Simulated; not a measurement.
## Molecular dynamics of Zn4Hg4O2F11, charge +1

Input:

```yaml
accuracy: low
crystal:
  lattice:
    - [0.0, 5.369161, 5.369161]
    - [5.369161, 0.0, 5.369161]
    - [5.369161, 5.369161, 0.0]
  atoms:
    - { symbol: Zn, position: [0.625, 0.625, 0.125] }
    - { symbol: Zn, position: [0.625, 0.125, 0.625] }
    - { symbol: Zn, position: [0.125, 0.625, 0.625] }
    - { symbol: Zn, position: [0.625, 0.625, 0.625] }
    - { symbol: Hg, position: [0.125, 0.125, 0.625] }
    - { symbol: Hg, position: [0.125, 0.625, 0.125] }
    - { symbol: Hg, position: [0.625, 0.125, 0.125] }
    - { symbol: Hg, position: [0.125, 0.125, 0.125] }
    - { symbol: O, position: [0.25, 0.25, 0.25] }
    - { symbol: O, position: [0.0, 0.0, 0.0] }
    - { symbol: F, position: [0.549478, 0.950522, 0.549478] }
    - { symbol: F, position: [0.299478, 0.700522, 0.299478] }
    - { symbol: F, position: [0.549478, 0.549478, 0.950522] }
    - { symbol: F, position: [0.950522, 0.549478, 0.549478] }
    - { symbol: F, position: [0.549478, 0.950522, 0.950522] }
    - { symbol: F, position: [0.950522, 0.549478, 0.950522] }
    - { symbol: F, position: [0.700522, 0.299478, 0.299478] }
    - { symbol: F, position: [0.299478, 0.700522, 0.700522] }
    - { symbol: F, position: [0.700522, 0.299478, 0.700522] }
    - { symbol: F, position: [0.299478, 0.299478, 0.700522] }
    - { symbol: F, position: [0.700522, 0.700522, 0.299478] }
total_charge: 1
basis:
  ecutwfc: 420.0
kpoints:
  mp_grid: { grid: [2, 2, 2] }
hamiltonian:
  xc: lda
scf:
  occupations: { method: fermi_dirac, width: 0.05 }
  lower_state_search: "off"
md:
  timestep: 1
  n_steps: 230
  ensemble: nvt_nose_hoover
  temperature: 500.0
  initial_velocities: maxwell_boltzmann
  seed: 149271
  nose_hoover: { tau: 50.0, chain_length: 1 }
```

Launched with:

```bash
$ dft run input.yaml --threads 2 --pin off --max-ram 5120MiB --backend cpu --events-out ev --progress --plain --runs-dir out
```

It starts from an unrelaxed structure (largest force component 1.15 eV/Å).

Output, in part (step lines):

```
md step     0: t =     0.00 fs  T =   500.0 K  F+E_penalty+E_count = -76920.15397494 eV  E_kin = 1.292600 eV  conserved = -76918.86137495 eV  (14 SCF iters)
md step     1: t =     1.00 fs  T =   491.9 K  F+E_penalty+E_count = -76920.13301180 eV  E_kin = 1.271660 eV  conserved = -76918.86135358 eV  (9 SCF iters)
md step     2: t =     2.00 fs  T =   483.0 K  F+E_penalty+E_count = -76920.10993529 eV  E_kin = 1.248626 eV  conserved = -76918.86132984 eV  (9 SCF iters)
md step     3: t =     3.00 fs  T =   473.4 K  F+E_penalty+E_count = -76920.08510308 eV  E_kin = 1.223871 eV  conserved = -76918.86130501 eV  (9 SCF iters)
md step     4: t =     4.00 fs  T =   463.3 K  F+E_penalty+E_count = -76920.05889752 eV  E_kin = 1.197793 eV  conserved = -76918.86127925 eV  (9 SCF iters)
md step     5: t =     5.00 fs  T =   452.9 K  F+E_penalty+E_count = -76920.03172053 eV  E_kin = 1.170813 eV  conserved = -76918.86125266 eV  (3 SCF iters)
md step     6: t =     6.00 fs  T =   442.3 K  F+E_penalty+E_count = -76920.00398695 eV  E_kin = 1.143359 eV  conserved = -76918.86122589 eV  (3 SCF iters)
md step     7: t =     7.00 fs  T =   431.6 K  F+E_penalty+E_count = -76919.97611663 eV  E_kin = 1.115866 eV  conserved = -76918.86119992 eV  (2 SCF iters)
[... lines left out ...]
md step   230: t =   230.00 fs  T =   691.9 K  F+E_penalty+E_count = -76919.17554060 eV  E_kin = 1.788700 eV  conserved = -76918.86090733 eV  (9 SCF iters)
```

The steps, from the saved trajectory:

```csv
time (fs),T (K),potential energy less start (eV),conserved less start (meV/atom)
0,500,0.000,0.00
7,432,0.178,0.01
14,370,0.344,0.02
21,356,0.394,0.02
28,396,0.316,0.01
35,454,0.206,0.00
42,476,0.196,0.00
49,433,0.355,0.00
56,363,0.585,0.02
63,329,0.723,0.02
70,334,0.770,0.01
77,349,0.805,0.01
84,374,0.829,0.02
91,419,0.818,0.02
98,493,0.757,0.02
105,571,0.708,0.01
112,575,0.858,0.01
119,496,1.203,0.03
126,465,1.408,0.04
133,545,1.332,0.03
140,668,1.170,0.02
147,750,1.117,0.02
154,739,1.275,0.03
161,687,1.499,0.05
168,694,1.543,0.04
175,732,1.477,0.03
182,740,1.456,0.02
189,660,1.630,0.02
196,531,1.919,0.06
203,561,1.796,0.05
210,693,1.389,0.03
217,782,1.056,0.03
224,777,0.914,0.02
```

All steps were run. The conserved energy stayed within 0.068 meV per atom of its start (net change 0.022 meV per atom), so the integration is sound. The mean temperature of the second half is 32 % above the set value. A run of 0.23 ps of so small a system gives no equilibrium averages. Limits of this set-up: coarse k mesh, no spin, though dangling bonds at a vacancy may carry it, a small cell, in which the defect meets its images, low accuracy level, charged cell in a uniform background, uncorrected.

Mean squared displacements from the first frame to the last, about the centre of mass: Zn 0.11 Å², Hg 0.03 Å², O 0.06 Å², F 0.22 Å².

Last frame:

```xyz
21
Lattice="0.0000 5.3692 5.3692 5.3692 0.0000 5.3692 5.3692 5.3692 0.0000" Properties=species:S:1:pos:R:3
Zn 4.107 3.814 6.765
Zn 3.994 6.239 4.007
Zn 6.609 3.957 3.713
Zn 6.754 6.542 6.649
Hg 4.107 4.131 1.295
Hg 3.981 1.407 4.066
Hg 1.254 4.039 4.006
Hg 1.452 1.528 1.549
O 2.920 2.802 2.781
O -0.164 0.060 -0.027
F 7.921 5.783 8.060
F 5.195 3.203 5.070
F 8.068 7.873 5.912
F 6.029 7.935 7.882
F 10.508 7.849 7.760
F 8.449 10.012 8.270
F 2.677 6.294 5.376
F 7.280 4.881 5.456
F 4.984 7.287 5.220
F 5.401 5.359 3.125
F 5.381 5.162 7.439
```

Run time: 20 min on 2 threads of Intel(R) Xeon(R) Platinum 8488C (Sapphire Rapids), with other jobs on the host, peak memory 1.1 GiB.
